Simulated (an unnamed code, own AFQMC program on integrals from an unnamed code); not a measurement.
**WSi+ (quartet): AFQMC on the coupled-cluster ladder, def2-SVP**

How near does AFQMC come to the top of the ladder for WSi+ (quartet)?

Program: unnamed code, Gaussian basis, and an in-house AFQMC program on its integrals; all values are calculated. Level of theory: def2-SVP, frozen cores. These are calculated values, not measurements.

The runs, in order: PBE (unrestricted); r2SCAN (unrestricted); PBE0 (unrestricted); B3LYP (unrestricted); wB97M-V (unrestricted); B2PLYP (unrestricted); CCSD(T) on UHF; CCSDT(Q) on UHF; CCSD(T) on UHF; MP2 on UHF; Phaseless AFQMC, CISD trial on UHF; CCSD(T) on ROHF; Phaseless AFQMC, CISD trial on ROHF.

4 further runs of the same task are left out: 1 for a known fault of the program, 3 that didn't finish.

## (1) The geometry

The geometry is a PBE0/def2-TZVP stationary point (not a proven minimum) of the parent state, kept for this charge and spin. No spin-orbit coupling is included. Elements past krypton take def2 core potentials.

2 atoms, charge 1, spin multiplicity 4.

Atoms are counted from 1 here; the program's logs count them from 0.

Bond lengths: W1–Si2 2.328 Å.

## (2) PBE (unrestricted)

The input, in.yaml:

```yaml
crystal:
  periodic: [false, false, false]
  atoms:
    - {symbol: W, position_ang: [0.000000, 0.000000, 0.000000]}
    - {symbol: Si, position_ang: [0.000000, 0.000000, 2.328000]}
basis:
  gaussian: {orbitals: def2-SVP}
total_charge: 1
magnetization: {spin_polarized: true, initial_magnetization: 3}
hamiltonian: {xc: {name: PBE}}
output: {orbitals: {seedname: orbitals}}
```

On the command line:

```bash
dft run in.yaml --threads 1 --pin off --events-out ev --progress --plain --max-ram 1843MiB
```

Standard output:

```text
Functional definition: PBE
  name "PBE"
  cite "Perdew, Burke & Ernzerhof, Phys. Rev. Lett. 77, 3865 (1996) doi:10.1103/PhysRevLett.77.3865"
  parent pbe
  parameter kappa = 0.804
  parameter beta = 0.06672455060314922
  exchange = pbe_x(kappa = kappa, mu = beta*pi^2/3)
  correlation = pbe_c(beta = beta)
503 factors; their error is unknown
mean field evaluation 1: about -9666.1530 eV, gradient 4.9e1 eV
mean field evaluation 2: about -9539.6518 eV, gradient 1.0e2 eV
mean field evaluation 4: about -9660.1108 eV, gradient 5.4e1 eV
mean field evaluation 8: about -9684.9507 eV, gradient 1.2e0 eV
mean field evaluation 16: about -9684.9078 eV, gradient 2.7e-3 eV
mean field evaluation 32: about -9684.9275 eV, gradient 6.5e-1 eV
mean field evaluation 64: about -9683.7181 eV, gradient 7.1e0 eV
mean field evaluation 96: about -9684.9123 eV, gradient 9.8e-2 eV
mean field evaluation 128: about -9684.6023 eV, gradient 4.2e-1 eV
mean field evaluation 160: about -9684.9425 eV, gradient 1.0e0 eV
mean field -9684.94902314 eV, -355.9153119061 hartree, gradient 5.2e-6 eV, S^2 4.199029; 9 other end points of the search recorded, 0 dependent functions left out
reference -9684.94905769 eV, -355.9153131757 hartree; 15, 12 occupied and 35, 38 virtual orbitals, 503 factors
Total energy: -9684.94905769 eV, -355.9153131757 hartree
```

Wall time 22 s (1 thread of Arm Neoverse V1, shared host); peak memory 0.34 GiB.

From the report: ⟨S²⟩ of the determinant 4.199 (pure quartet: 3.75).

## (3) r2SCAN (unrestricted)

Edit in.yaml of step 2 so:

```diff
@@ -9,3 +9,2 @@
 magnetization: {spin_polarized: true, initial_magnetization: 3}
-hamiltonian: {xc: {name: PBE}}
-output: {orbitals: {seedname: orbitals}}
+hamiltonian: {xc: {name: r2SCAN}}
```

Launched as before.

Standard output (excerpt; [...] marks lines left out):

```text
Functional definition: r2SCAN
  name "r2SCAN"
  cite "Furness, Kaplan, Ning, Perdew & Sun, J. Phys. Chem. Lett. 11, 8208 (2020) doi:10.1021/acs.jpclett.0c02405"
  cite "Furness, Kaplan, Ning, Perdew & Sun, J. Phys. Chem. Lett. 11, 9248 (2020) doi:10.1021/acs.jpclett.0c03077"
  parent r2scan
[...]
503 factors; their error is unknown
[...]
mean field -9688.07022359 eV, -356.0300139072 hartree, gradient 1.8e-6 eV, S^2 4.352424; 26 other end points of the search recorded, 0 dependent functions left out
reference -9688.07024127 eV, -356.0300145569 hartree; 15, 12 occupied and 35, 38 virtual orbitals, 503 factors
Total energy: -9688.07024127 eV, -356.0300145569 hartree
```

It took 1.7 min on 1 thread of Arm Neoverse V1, shared host; peak memory 0.34 GiB.

From the report: ⟨S²⟩ of the determinant 4.352 (pure quartet: 3.75). The determinant is far from a pure spin state, so its energy mixes those of several spin states (harmless only where they are near-degenerate, as at dissociation).

## (4) PBE0 (unrestricted)

Edit in.yaml of step 3 so:

```diff
@@ -9,2 +9,3 @@
 magnetization: {spin_polarized: true, initial_magnetization: 3}
-hamiltonian: {xc: {name: r2SCAN}}
+hamiltonian: {xc: {name: PBE0}}
+output: {orbitals: {seedname: orbitals}}
```

The command is unchanged.

Standard output (excerpt; [...] marks lines left out):

```text
Functional definition: PBE0
  name "PBE0"
  cite "Adamo & Barone, J. Chem. Phys. 110, 6158 (1999) doi:10.1063/1.478522"
  cite "Perdew, Burke & Ernzerhof, Phys. Rev. Lett. 77, 3865 (1996) doi:10.1103/PhysRevLett.77.3865"
  parent pbe
[...]
483 factors; integrals over basis functions are off by at most 1.0e-3 eV
[...]
mean field -9684.20058429 eV, -355.8878072856 hartree, gradient 6.3e-6 eV, S^2 4.228522; 14 other end points of the search recorded, 0 dependent functions left out
reference -9684.20061076 eV, -355.8878082586 hartree; 15, 12 occupied and 35, 38 virtual orbitals, 483 factors
Total energy: -9684.20061076 eV, -355.8878082586 hartree
```

Run time: 19 s. Hardware: 1 thread of Arm Neoverse V1, shared host; peak memory 0.34 GiB.

From the report: ⟨S²⟩ of the determinant 4.229 (pure quartet: 3.75).

## (5) B3LYP (unrestricted)

Edit in.yaml of step 4 so:

```diff
@@ -9,3 +9,2 @@
 magnetization: {spin_polarized: true, initial_magnetization: 3}
-hamiltonian: {xc: {name: PBE0}}
-output: {orbitals: {seedname: orbitals}}
+hamiltonian: {xc: {name: B3LYP}}
```

Launched as before.

Standard output (excerpt; [...] marks lines left out):

```text
Functional definition: B3LYP
  name "B3LYP"
  cite "Stephens, Devlin, Chabalowski & Frisch, J. Phys. Chem. 98, 11623 (1994) doi:10.1021/j100096a001"
  cite "Becke, Phys. Rev. A 38, 3098 (1988) doi:10.1103/PhysRevA.38.3098"
  cite "Lee, Yang & Parr, Phys. Rev. B 37, 785 (1988) doi:10.1103/PhysRevB.37.785"
  cite "Vosko, Wilk & Nusair, Can. J. Phys. 58, 1200 (1980) doi:10.1139/p80-159"
[...]
483 factors; integrals over basis functions are off by at most 1.0e-3 eV
[...]
mean field -9688.96618507 eV, -356.0629398842 hartree, gradient 1.1e-5 eV, S^2 4.126660; 14 other end points of the search recorded, 0 dependent functions left out
reference -9688.96637043 eV, -356.0629466959 hartree; 15, 12 occupied and 35, 38 virtual orbitals, 483 factors
Total energy: -9688.96637043 eV, -356.0629466959 hartree
```

Wall time 16 s (1 thread of Arm Neoverse V1, shared host); peak memory 0.34 GiB.

From the report: ⟨S²⟩ of the determinant 4.127 (pure quartet: 3.75).

## (6) wB97M-V (unrestricted)

Edit in.yaml of step 5 so:

```diff
@@ -9,2 +9,3 @@
 magnetization: {spin_polarized: true, initial_magnetization: 3}
-hamiltonian: {xc: {name: B3LYP}}
+hamiltonian: {xc: {name: wB97M-V}}
+output: {orbitals: {seedname: orbitals}}
```

The command is unchanged.

Standard output (excerpt; [...] marks lines left out):

```text
Functional definition: wB97M-V
  name "wB97M-V"
  cite "Mardirossian & Head-Gordon, J. Chem. Phys. 144, 214110 (2016) doi:10.1063/1.4952647"
  cite "Becke, J. Chem. Phys. 107, 8554 (1997) doi:10.1063/1.475007"
  cite "Vydrov & Van Voorhis, J. Chem. Phys. 133, 244103 (2010) doi:10.1063/1.3521275"
  # Of w^i u^j: cxij and so on, Table III.
[...]
  gx(w, u) = 1 - cx + cx01*u + cx10*w
  gss(w, u) = css00 + css04*u^4 + css10*w + css20*w^2 + css43*w^4*u^3
  gos(w, u) = cos00 + cos10*w + (cos20 + cos21*u)*w^2 + (cos60 + cos61*u)*w^6
[...]
      + integral(e_c_pw_mod_opposite_spin*gos(b97_w_opposite, b97_u_opposite)) + vv10(b, c)
483 factors; integrals over basis functions are off by at most 1.0e-3 eV
148 factors; integrals over basis functions are off by at most 7.1e-4 eV
[...]
mean field -9684.72225059 eV, -355.9069781686 hartree, gradient 3.1e-6 eV, S^2 3.851166; 8 other end points of the search recorded, 0 dependent functions left out
reference -9684.72229045 eV, -355.9069796336 hartree; 15, 12 occupied and 35, 38 virtual orbitals, 483 factors
Total energy: -9684.72229045 eV, -355.9069796336 hartree
```

It took 51 s on 1 thread of Arm Neoverse V1, shared host; peak memory 0.34 GiB.

From the report: ⟨S²⟩ of the determinant 3.851 (pure quartet: 3.75).

## (7) B2PLYP (unrestricted)

Edit in.yaml of step 6 so:

```diff
@@ -9,3 +9,3 @@
 magnetization: {spin_polarized: true, initial_magnetization: 3}
-hamiltonian: {xc: {name: wB97M-V}}
-output: {orbitals: {seedname: orbitals}}
+hamiltonian: {xc: {name: B2PLYP}}
+correlation: {electrons: outside_noble_gas}
```

The command is unchanged.

Standard output (excerpt; [...] marks lines left out):

```text
Functional definition: B2PLYP
  name "B2PLYP"
  cite "Grimme, J. Chem. Phys. 124, 034108 (2006) doi:10.1063/1.2148954"
  cite "Becke, Phys. Rev. A 38, 3098 (1988) doi:10.1103/PhysRevA.38.3098"
  cite "Lee, Yang & Parr, Phys. Rev. B 37, 785 (1988) doi:10.1103/PhysRevB.37.785"
[...]
483 factors; integrals over basis functions are off by at most 1.0e-3 eV
[...]
mean field -9677.26918612 eV, -355.6330831012 hartree, gradient 2.1e-6 eV, S^2 4.268203; 19 other end points of the search recorded, 0 dependent functions left out
9 core orbitals not correlated: weight in the atoms' cores, before any rotation towards them, 0.999 or more for the frozen orbitals, at most 0.000 for the correlated occupied ones
reference -9677.26930377 eV, -355.6330874249 hartree; 6, 3 occupied and 35, 38 virtual orbitals, 483 factors
second order -5.96275781 eV of doubles, -0.00000000 eV of singles
Total energy: -9678.87924838 eV, -355.6922517980 hartree
```

Wall time 46 s (1 thread of Arm Neoverse V1, shared host); peak memory 0.34 GiB.

From the report: ⟨S²⟩ of the determinant 4.268 (pure quartet: 3.75). The determinant is far from a pure spin state, so its energy mixes those of several spin states (harmless only where they are near-degenerate, as at dissociation).

## (8) CCSD(T) on UHF

Edit in.yaml of step 7 so:

```diff
@@ -9,3 +9,2 @@
 magnetization: {spin_polarized: true, initial_magnetization: 3}
-hamiltonian: {xc: {name: B2PLYP}}
-correlation: {electrons: outside_noble_gas}
+correlation: {method: ccsd_t, electrons: outside_noble_gas, hamiltonian_folder: ham}
```

Launched as before.

Standard output (excerpt; [...] marks lines left out):

```text
Functional definition: HF
  name "HF"
  cite "Fock, Z. Phys. 61, 126 (1930) doi:10.1007/BF01340294"
  parent pbe
[...]
483 factors; integrals over basis functions are off by at most 1.0e-3 eV
[...]
mean field -9656.42055089 eV, -354.8669098884 hartree, gradient 4.8e-6 eV, S^2 5.522491; 43 other end points of the search recorded, 0 dependent functions left out
determinant -9656.42055089 eV, -354.8669098884 hartree, with singles and doubles -9660.38802812 eV, -355.0127119871 hartree
determinant -9656.16017958 eV, -354.8573414190 hartree, with singles and doubles -9660.54615082 eV, -355.0185228894 hartree
determinant -9656.15198576 eV, -354.8570403017 hartree, with singles and doubles -9660.47293982 eV, -355.0158324345 hartree
determinant -9656.03981212 eV, -354.8529179966 hartree, with singles and doubles -9660.68414369 eV, -355.0235940338 hartree
[...]
determinant -9655.96853171 eV, -354.8502984899 hartree, with singles and doubles -9660.61157389 eV, -355.0209271427 hartree
determinant -9655.91894678 eV, -354.8484762773 hartree, with singles and doubles -9660.48785689 eV, -355.0163806269 hartree
determinant -9655.60852138 eV, -354.8370683542 hartree, with singles and doubles -9660.21672101 eV, -355.0064165670 hartree
determinant -9654.45568551 eV, -354.7947024173 hartree, with singles and doubles -9660.29042709 eV, -355.0091252154 hartree
9 core orbitals not correlated: weight in the atoms' cores, before any rotation towards them, 0.999 or more for the frozen orbitals, at most 0.001 for the correlated occupied ones
reference -9656.03981212 eV, -354.8529179966 hartree; 6, 3 occupied and 35, 38 virtual orbitals, 483 factors
second order -3.52304495 eV of doubles, -0.00000000 eV of singles
cycle   1  -4.68949457 eV  change   -9.6e-9 eV  update   6.3e-6
perturbative correction -0.26784970 eV, -0.0098432950 hartree
Total energy: -9660.99715640 eV, -355.0350970385 hartree
```

Wall time 33 s (1 thread of Arm Neoverse V1, shared host); peak memory 0.34 GiB.

From the report: ⟨S²⟩ of the determinant 4.630 (pure quartet: 3.75); correlation -4.9573 eV; T1 0.106; largest double amplitude 0.09. The determinant is far from a pure spin state, so its energy mixes those of several spin states (harmless only where they are near-degenerate, as at dissociation).

This run also writes the integrals to the folder ham.

## (9) CCSDT(Q) on UHF

Edit in.yaml of step 8 so:

```diff
@@ -9,2 +9,2 @@
 magnetization: {spin_polarized: true, initial_magnetization: 3}
-correlation: {method: ccsd_t, electrons: outside_noble_gas, hamiltonian_folder: ham}
+correlation: {method: ccsdt_q, electrons: outside_noble_gas}
```

Launched as before.

Standard output (excerpt; [...] marks lines left out):

```text
Functional definition: HF
  name "HF"
  cite "Fock, Z. Phys. 61, 126 (1930) doi:10.1007/BF01340294"
  parent pbe
[...]
828 factors; integrals over basis functions are off by at most 1.2e-7 eV
[...]
mean field -9656.42057103 eV, -354.8669106285 hartree, gradient 4.0e-6 eV, S^2 5.522490; 44 other end points of the search recorded, 0 dependent functions left out
determinant -9656.42057103 eV, -354.8669106285 hartree, with singles and doubles -9660.38802721 eV, -355.0127119540 hartree
determinant -9656.16019871 eV, -354.8573421221 hartree, with singles and doubles -9660.54615475 eV, -355.0185230336 hartree
determinant -9656.15200489 eV, -354.8570410047 hartree, with singles and doubles -9660.47294298 eV, -355.0158325507 hartree
determinant -9656.03982990 eV, -354.8529186500 hartree, with singles and doubles -9660.68414880 eV, -355.0235942216 hartree
[...]
determinant -9655.91896564 eV, -354.8484769702 hartree, with singles and doubles -9660.48786317 eV, -355.0163808576 hartree
determinant -9655.60853961 eV, -354.8370690242 hartree, with singles and doubles -9660.21673622 eV, -355.0064171260 hartree
determinant -9654.45571235 eV, -354.7947034039 hartree, with singles and doubles -9660.29043526 eV, -355.0091255159 hartree
9 core orbitals not correlated: weight in the atoms' cores, before any rotation towards them, 0.999 or more for the frozen orbitals, at most 0.001 for the correlated occupied ones
reference -9656.03982990 eV, -354.8529186500 hartree; 6, 3 occupied and 35, 38 virtual orbitals, 828 factors
second order -3.52303788 eV of doubles, -0.00000000 eV of singles
cycle   1  -3.95326435 eV  change   -4.3e-1 eV  update   1.2e-1
[...]
cycle   9  -5.04920485 eV  change    3.3e-7 eV  update   5.0e-7
perturbative correction -0.05385081 eV, -0.0019789808 hartree
Total energy: -9661.14288557 eV, -355.0404524868 hartree
```

It took 1.9 min on 1 thread of Arm Neoverse V1, shared host; peak memory 0.39 GiB.

From the report: ⟨S²⟩ of the determinant 4.630 (pure quartet: 3.75); correlation -5.1031 eV; T1 0.120; largest double amplitude 0.22. The determinant is far from a pure spin state, so its energy mixes those of several spin states (harmless only where they are near-degenerate, as at dissociation).

## (10) CCSD(T) on UHF

The input, in.yaml:

```yaml
crystal:
  periodic: [false, false, false]
  atoms:
    - {symbol: W, position_ang: [0.000000, 0.000000, 0.000000]}
    - {symbol: Si, position_ang: [0.000000, 0.000000, 2.328000]}
basis:
  gaussian: {orbitals: def2-TZVPP}
total_charge: 1
magnetization: {spin_polarized: true, initial_magnetization: 3}
correlation: {method: ccsd_t, electrons: outside_noble_gas}
```

Launched as before.

Standard output (excerpt; [...] marks lines left out):

```text
Functional definition: HF
  name "HF"
  cite "Fock, Z. Phys. 61, 126 (1930) doi:10.1007/BF01340294"
  parent pbe
[...]
622 factors; integrals over basis functions are off by at most 9.4e-4 eV
[...]
mean field -9659.42264904 eV, -354.9772349604 hartree, gradient 2.8e-6 eV, S^2 5.529957; 50 other end points of the search recorded, 0 dependent functions left out
determinant -9659.42264904 eV, -354.9772349604 hartree, with singles and doubles -9664.35682021 eV, -355.1585624062 hartree
determinant -9659.27272662 eV, -354.9717254129 hartree, with singles and doubles -9664.57773031 eV, -355.1666807029 hartree
determinant -9659.27235748 eV, -354.9717118474 hartree, with singles and doubles -9664.58784373 eV, -355.1670523643 hartree
determinant -9659.11149945 eV, -354.9658004238 hartree, with singles and doubles -9664.73667087 eV, -355.1725216606 hartree
[...]
determinant -9658.63853847 eV, -354.9484194285 hartree, with singles and doubles -9664.27126778 eV, -355.1554184127 hartree
determinant -9658.62480629 eV, -354.9479147802 hartree, with singles and doubles -9664.68310141 eV, -355.1705530192 hartree
determinant -9657.55426208 eV, -354.9085730061 hartree, with singles and doubles -9664.31857501 eV, -355.1571569212 hartree
9 core orbitals not correlated: weight in the atoms' cores, before any rotation towards them, 0.999 or more for the frozen orbitals, at most 0.001 for the correlated occupied ones
reference -9659.11149945 eV, -354.9658004238 hartree; 6, 3 occupied and 83, 86 virtual orbitals, 622 factors
second order -4.55044064 eV of doubles, -0.00000000 eV of singles
cycle   1  -5.65504657 eV  change   -2.6e-6 eV  update   5.2e-6
[...]
cycle   3  -5.65505859 eV  change   -3.3e-6 eV  update   3.0e-6
perturbative correction -0.40614116 eV, -0.0149254125 hartree
Total energy: -9665.17269920 eV, -355.1885454063 hartree
```

Run time: 4.1 min. Hardware: 1 thread of Arm Neoverse V1, shared host; peak memory 0.73 GiB.

From the report: ⟨S²⟩ of the determinant 4.638 (pure quartet: 3.75); correlation -6.0612 eV; T1 0.103; largest double amplitude 0.09. The determinant is far from a pure spin state, so its energy mixes those of several spin states (harmless only where they are near-degenerate, as at dissociation).

## (11) MP2 on UHF

The input, in.yaml:

```yaml
crystal:
  periodic: [false, false, false]
  atoms:
    - {symbol: W, position_ang: [0.000000, 0.000000, 0.000000]}
    - {symbol: Si, position_ang: [0.000000, 0.000000, 2.328000]}
basis:
  gaussian: {orbitals: "def2-QZVPP.json"}
total_charge: 1
magnetization: {spin_polarized: true, initial_magnetization: 3}
correlation: {method: mp2, electrons: outside_noble_gas}
```

The command is unchanged.

Standard output (excerpt; [...] marks lines left out):

```text
Functional definition: HF
  name "HF"
  cite "Fock, Z. Phys. 61, 126 (1930) doi:10.1007/BF01340294"
  parent pbe
[...]
910 factors; integrals over basis functions are off by at most 1.1e-3 eV
[...]
mean field -9659.67281897 eV, -354.9864285358 hartree, gradient 6.8e-6 eV, S^2 5.531827; 33 other end points of the search recorded, 0 dependent functions left out
9 core orbitals not correlated: weight in the atoms' cores, before any rotation towards them, 0.999 or more for the frozen orbitals, at most 0.001 for the correlated occupied ones
reference -9659.67281897 eV, -354.9864285358 hartree; 6, 3 occupied and 136, 139 virtual orbitals, 910 factors
second order -4.33015489 eV of doubles, -0.00000000 eV of singles
Total energy: -9664.00297386 eV, -355.1455587928 hartree
```

Run time: 73 s. Hardware: 1 thread of Arm Neoverse V1, shared host; peak memory 0.34 GiB.

From the report: ⟨S²⟩ of the determinant 5.532 (pure quartet: 3.75). The determinant is far from a pure spin state, so its energy mixes those of several spin states (harmless only where they are near-degenerate, as at dissociation).

## (12) Phaseless AFQMC, CISD trial on UHF

It reads the integrals that the CCSD(T) run on this determinant wrote.

On the command line:

```bash
afqmc ham --method phaseless --trial cisd --walkers 60 --populations 1 --least-time 40 --time-step 0.005 --steps-per-block 50 --equilibration-blocks 40 --max-blocks 300 --target-error 0.00036 --factor-cut 1e-05 --start spin_pure --seed 1699 --release-times 0.24,0.6,1.2,2,3,4.2 --release-step 0.04 --release-every 4 --taylor-order 6
```

Standard output:

```text
orbitals 41  electrons 6 3  factors 326 of 483
reference energy -354.85291800 Eh
CCSD correlation -0.17233535 Eh in 29 cycles, weight of the determinant in the CISD state 0.6870
energy of the start -354.990496 Eh
 block  time / (1/Eh)  mean weight  energy / Eh
     1     0.250  1.0007  -355.003826
     2     0.500  0.9997  -355.012430
     3     0.750  0.9984  -355.020789
     4     1.000  0.9987  -355.023667
     5     1.250  0.9987  -355.023295
     6     1.500  1.0000  -355.035898
     7     1.750  1.0007  -355.030165
     8     2.000  1.0000  -355.039998
     9     2.250  1.0001  -355.036086
    10     2.500  1.0004  -355.034787
    17     4.250  1.0002  -355.048154
    25     6.250  0.9994  -355.034696
    33     8.250  1.0009  -355.029015
    41    10.250  0.9994  -355.048791
    49    12.250  0.9979  -355.038410
    57    14.250  1.0012  -355.028918
    65    16.250  0.9989  -355.030818
    73    18.250  0.9991  -355.038506
    81    20.250  0.9998  -355.033103
    89    22.250  0.9986  -355.045402
    97    24.250  1.0012  -355.026155
   105    26.250  1.0004  -355.037658
   113    28.250  0.9984  -355.031721
   121    30.250  1.0014  -355.034704
   129    32.250  1.0008  -355.040616
   137    34.250  1.0003  -355.022386
   145    36.250  1.0018  -355.040307
   153    38.250  0.9984  -355.032695
   161    40.250  1.0001  -355.055815
   169    42.250  1.0036  -355.036542
   177    44.250  1.0020  -355.033213
   185    46.250  0.9986  -355.034923
   193    48.250  1.0007  -355.047007
   201    50.250  1.0035  -355.050162
   209    52.250  0.9985  -355.045407
   217    54.250  1.0009  -355.028469
   225    56.250  1.0005  -355.043176
   233    58.250  1.0018  -355.028722
   241    60.250  1.0027  -355.040554
   249    62.250  0.9996  -355.034772
   257    64.250  1.0019  -355.033927
   265    66.250  1.0005  -355.036984
   273    68.250  1.0003  -355.018690
   281    70.250  0.9985  -355.029502
   289    72.250  0.9997  -355.037674
   297    74.250  1.0017  -355.032543
   305    76.250  1.0033  -355.033621
   313    78.250  0.9985  -355.048235
   321    80.250  1.0009  -355.036166
   329    82.250  1.0014  -355.047159
   337    84.250  0.9993  -355.018854
blocks merged  error / Eh  count
     1  0.000440  300
     2  0.000557  150
     4  0.000695  75
     8  0.000747  37
    16  0.000554  18
    32  0.000371  9
released: time / (1/Eh)  energy / Eh  error  mean overlap
  0.24  -355.036384  0.000966  0.9940
  0.60  -355.037477  0.000991  0.9930
  1.20  -355.039260  0.001080  0.9937
  2.00  -355.038141  0.001247  0.9943
  3.00  -355.037973  0.002810  1.0176
  4.20  -355.043234  0.005207  0.9544
energy -355.035692 +/- 0.000747 Eh
```

Energy -9661.0133 ± 0.0203 eV. Caveats: constraint bias not in the error; error above the target.

[end of part 1 of 2]
